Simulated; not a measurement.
# KCl: stress in a strained cell

KCl is deformed so: equal xx and yy strain of +1 %. What stress and forces result, by LAPW, PAW and all-electron datasets made for the crystal?

Method: DFT PBE, scalar-relativistic.

## (1) Starting point

Symmetry: Fm-3m, No. 225, cubic system. Conventional cell: a = 6.312 Å, b = 6.312 Å, c = 6.312 Å, α = 90.00°, β = 90.00°, γ = 90.00°. K (site symmetry m-3m) has 6 Cl at 3.16 Å as nearest neighbours. Around Cl (site symmetry m-3m) lie 6 K at 3.16 Å.

Coordinates:

```
K Cl
1.0
     0.00000    3.15610    3.15610
     3.15610    0.00000    3.15610
     3.15610    3.15610    0.00000
K Cl
1 1
Direct
  0.00000 0.00000 0.00000
  0.50000 0.50000 0.50000
```

Atoms are numbered in the order of the input: K1, Cl2.

## (2) The deformed structure

Space group Fm-3m before, I4/mmm after.

## (3) Full-potential LAPW

Input file input.yaml:

```yaml
crystal:
  lattice:
    - [0.0, 3.187661, 3.1561]
    - [3.187661, 0.0, 3.1561]
    - [3.187661, 3.187661, 0.0]
  atoms:
    - { symbol: K, position: [0.0, 0.0, 0.0] }
    - { symbol: Cl, position: [0.5, 0.5, 0.5] }
kpoints:
  mp_grid: { grid: [7, 7, 7] }
  band_path:
    path:
      - [0.0, 0.0, 0.0]
      - [0.0, 0.5, 0.5]
      - [0.25, 0.75, 0.5]
      - [0.0, 0.5, 0.0]
      - [0.0, 0.0, 0.0]
      - [0.5, 0.5, 0.0]
      - [0.3775125, 0.6224875, 0.0]
      - [-0.3775125, 0.3775125, 0.0]
      - [0.0, 0.0, 0.0]
    npoints: 5
scf:
  occupations: { method: fermi_dirac, width: 0.03 }
hamiltonian:
  xc: pbe
  pseudopotentials: { kind: all_electron, lapw: { basis_error: 0.001 } }
output:
  forces: true
  stress: true
  eigenvalues: true
```

Launch:

```
> dft run input.yaml --threads 1 --pin off --max-ram 3072MiB --backend cpu --events-out ev --progress --plain --runs-dir out
```

Standard output, cut to the lines that bear on the results:

```text
LAPW: plane waves up to 6.030 Å⁻¹, error target 1.0e-3 eV per atom; small_component_spin mean_spin; Cl in spheres of 1.559 Å, 15 of its electrons in bands, Dirac shells []; K in spheres of 1.597 Å, 9 of its electrons in bands, Dirac shells []
[...]
Pseudopotentials: kind: all_electron
Pseudopotential: K, LAPW, valence charge 9, Koelling and Harmon's equation, gaussian nucleus
Pseudopotential: Cl, LAPW, valence charge 15, Koelling and Harmon's equation, gaussian nucleus
Functional definition: PBE
[...]
Crystal: 2 atoms, lattice volume = 64.139 Å³
Basis set: ecut = 138.55175977308903 eV, 259 PW (Γ), exchange–correlation at level 2
Bands: 16, of which v1, the nominal top of the filled ones, is band 12 counted from 1 (11 counted from 0)
Symmetry: 16 space group operations
Space group: I4/mmm (ITA 139), of the structure as read, at distance tolerance 4.0e-5 Å
k-points: 40 of 343
[...]
SCF iter   1: F=—  HF=-28946.887244 eV  |F-HF|=—  |Δ(HF+E_count)|=         —  Δρ=1.82e-2  dr2=5.06e-1  ethr=2.11e-3  ⟨swp⟩=2.0  Hψ=4270  notcnv=0
[...]
the basis was enlarged: its passes take 27.5 KiB over the memory plan, 1 of 1 planned eigensolver slots
[...]
SCF iter   7: F=-28946.592889 eV  HF=-28946.592889 eV  |F-HF|=6.18e-9  |Δ(HF+E_count)|=   1.46e-7  Δρ=8.34e-7  dr2=4.40e-10  ethr=2.94e-10  ⟨swp⟩=3.0  Hψ=2152  notcnv=0
[...]
NSCF: frozen V_eff on 41 k-points
SCF converged after 7 iterations
Free energy (F): -28946.592889 eV
[...]
E sigma→0 (E₀):  -28946.592889 eV
Fermi energy:    3.666545 eV
[...]
--- Forces (eV/Å), atoms counted from 1 ---
  atom   1  K      0.00000000    -0.00000000     0.00000000
  atom   2  Cl    -0.00000000    -0.00000000     0.00000000
[...]
--- Stress (GPa, compression-positive) ---
        0.113850       0.000000      -0.000000
        0.000000       0.113850      -0.000000
       -0.000000      -0.000000       0.439220
  P = ⅓ Tr σ = 0.2223 GPa (2.223 kbar)
--- Band table (eV; the first three rows and the last of 40) ---
  k-point 0: bands = ["-241.9850", "-180.8959", "-180.8959", "-180.8954", "-26.1737", "-10.9956", "-9.6345", "-9.6345", "-9.6337", "1.0885", "1.0885", "1.0937", "6.1796", "9.4160", "9.4160", "9.4767"]
[...]
```

Wall time 5.4 s (1 thread of Arm Neoverse V2, shared host); peak memory 0.25 GiB.

Result: pressure 0.22 GPa; gap 5.09 eV, direct at Γ.

## (4) PAW with frozen cores

Input file input.yaml:

```yaml
crystal:
  lattice:
    - [0.0, 3.187661, 3.1561]
    - [3.187661, 0.0, 3.1561]
    - [3.187661, 3.187661, 0.0]
  atoms:
    - { symbol: K, position: [0.0, 0.0, 0.0] }
    - { symbol: Cl, position: [0.5, 0.5, 0.5] }
kpoints:
  mp_grid: { grid: [7, 7, 7] }
scf:
  occupations: { method: fermi_dirac, width: 0.03 }
hamiltonian:
  xc: pbe
  pseudopotentials: { kind: paw }
output:
  forces: true
  stress: true
  eigenvalues: true
  efg: { contact_densities: true }
```

Launch:

```
> dft run input.yaml --threads 1 --pin off --max-ram 3072MiB --backend cpu --events-out ev --progress --plain --runs-dir out
```

Standard output, cut to the lines that bear on the results:

```text
[...]
Pseudopotentials: kind: paw
Pseudopotential: K, paw, valence charge 9, recommended cutoff 420 eV (normal)
Pseudopotential: Cl, paw, valence charge 7, recommended cutoff 420 eV (normal)
[... 1 set-up line as earlier in the session ...]
[...]
Crystal: 2 atoms, lattice volume = 64.139 Å³
Basis set: ecut = 420 eV, 1243 PW (Γ), exchange–correlation on 60×60×64 points (8 copies of the dense FFT grid, shifted against one another)
Bands: 12, of which v1, the nominal top of the filled ones, is band 8 counted from 1 (7 counted from 0)
[... 2 set-up lines as earlier in the session ...]
k-points: 40 of 343
[...]
SCF iter   1: F=—  HF=-2621.225354 eV  |F-HF|=—  |Δ(HF+E_count)|=         —  Δρ=2.04e-4  dr2=1.76e-5  ethr=1.77e-3  ⟨swp⟩=6.1  Hψ=3059  notcnv=0
[...]
Fermi energy:    3.239681 eV
[...]
--- Forces (eV/Å), atoms counted from 1 ---
  atom   1  K      0.00000000     0.00000000     0.00000000
  atom   2  Cl     0.00000000    -0.00000000    -0.00000000
[...]
--- Stress (GPa, compression-positive) ---
        0.112974       0.000000      -0.000000
        0.000000       0.112974      -0.000000
       -0.000000      -0.000000       0.438469
  P = ⅓ Tr σ = 0.2215 GPa (2.215 kbar)
--- PAW observables at the nuclei: V_zz in 10²¹ V/m², potentials from the cell's mean, atoms counted from 1 ---
  atom   1  K  V_zz =    -0.184935   η = 0.0000   by run symmetry: allowed
            electrostatic potential = -2062.184608 V   contact ρ = 34766.935401 e/Å³
  atom   2  Cl V_zz =    -0.087630   η = 0.0000   by run symmetry: allowed
            electrostatic potential = -1772.686008 V   contact ρ = 24093.283389 e/Å³
--- Band table (eV; the first three rows and the last of 40) ---
  k-point 0: bands = ["-26.6000", "-11.4222", "-10.0610", "-10.0610", "-10.0601", "0.6615", "0.6615", "0.6667", "5.7529", "8.9890", "8.9890", "9.0497"]
[...]
```

It took 2.3 s on 1 thread of Arm Neoverse V2, shared host; peak memory 0.33 GiB.

Result: pressure 0.22 GPa; gap on the k mesh 5.09 eV (an odd mesh misses the zone boundary); Vzz K1 -0.18 (η = 0.00), Cl2 -0.09 (η = 0.00) (10²¹ V/m²).

## (5) Datasets made for this crystal

Changes to input.yaml since step 4:

```diff
@@ -14,3 +14,3 @@
   xc: pbe
-  pseudopotentials: { kind: paw }
+  pseudopotentials: { kind: all_electron, datasets: crystal }
 output:
```

Launch:

```
> dft run input.yaml --threads 1 --pin off --max-ram 3072MiB --backend cpu --events-out ev --progress --plain --runs-dir out
```

Standard output, cut to the lines that bear on the results:

```text
[...]
[... 1 set-up line as earlier in the session ...]
Pseudopotential: K, paw, valence charge 9, recommended cutoff 220 eV (normal), Koelling and Harmon's equation, gaussian nucleus
Pseudopotential: Cl, paw, valence charge 7, recommended cutoff 220 eV (normal), Koelling and Harmon's equation, gaussian nucleus
[... 1 set-up line as earlier in the session ...]
[...]
Crystal: 2 atoms, lattice volume = 64.139 Å³
Basis set: ecut = 220 eV, 499 PW (Γ), exchange–correlation on 48×48×48 points (8 copies of the dense FFT grid, shifted against one another)
Bands: 12, of which v1, the nominal top of the filled ones, is band 8 counted from 1 (7 counted from 0)
[... 2 set-up lines as earlier in the session ...]
k-points: 40 of 343
[...]
--- Forces (eV/Å), atoms counted from 1 ---
  atom   1  K      0.00000000     0.00000000     0.00000000
  atom   2  Cl    -0.00000000    -0.00000000    -0.00000000
[...]
--- Stress (GPa, compression-positive) ---
        0.113612       0.000000      -0.000000
        0.000000       0.113612      -0.000000
       -0.000000      -0.000000       0.438946
  P = ⅓ Tr σ = 0.2221 GPa (2.221 kbar)
--- PAW observables at the nuclei: V_zz in 10²¹ V/m², potentials from the cell's mean, atoms counted from 1 ---
  atom   1  K  V_zz =    -0.182180   η = 0.0000   by run symmetry: allowed
            electrostatic potential = -2062.160905 V   contact ρ = 34807.304594 e/Å³
  atom   2  Cl V_zz =    -0.086583   η = 0.0000   by run symmetry: allowed
            electrostatic potential = -1772.606511 V   contact ρ = 24118.121094 e/Å³
--- Band table (eV; the first three rows and the last of 40) ---
  k-point 0: bands = ["-26.1737", "-10.9956", "-9.6345", "-9.6345", "-9.6337", "1.0885", "1.0885", "1.0937", "6.1796", "9.4162"]
[...]
```

Wall time 3 s (1 thread of Arm Neoverse V2, shared host); peak memory 0.36 GiB.

This run gives: pressure 0.22 GPa; gap on the k mesh 5.09 eV (an odd mesh misses the zone boundary); Vzz K1 -0.18 (η = 0.00), Cl2 -0.09 (η = 0.00) (10²¹ V/m²).

## (6) Stress and forces compared

Stress (GPa, compression positive):

```csv
method,xx,yy,zz,yz,xz,xy
LAPW,0.11,0.11,0.44,0.00,0.00,0.00
PAW,0.11,0.11,0.44,0.00,0.00,0.00
crystal datasets,0.11,0.11,0.44,0.00,0.00,0.00
```

| method | pressure (GPa) | gap on the k mesh (eV) | Vzz K1 (10²¹ V/m²) | Vzz Cl2 (10²¹ V/m²) | SCF cycles, all passes |
| --- | --- | --- | --- | --- | --- |
| LAPW | 0.22 | 5.09 | – | – | 7 |
| PAW | 0.22 | 5.09 | -0.18 | -0.09 | 6 |
| crystal datasets | 0.22 | 5.09 | -0.18 | -0.09 | 7 |

## (7) Outcome

| quantity | value |
| --- | --- |
| pressure | LAPW 0.22, PAW 0.22, crystal datasets 0.22 GPa |
| largest shear or deviatoric stress (LAPW) | 0.22 GPa |

**Reading.** The largest part of the stress beyond the pressure is 0.22 GPa in size, in the zz component; the atoms are carried along and not relaxed. No run of the undeformed cell stands beside it, so the pressure holds what the given cell had before the change. PAW: stress within 0.01 GPa of LAPW. Crystal datasets: stress within 0.01 GPa of LAPW.
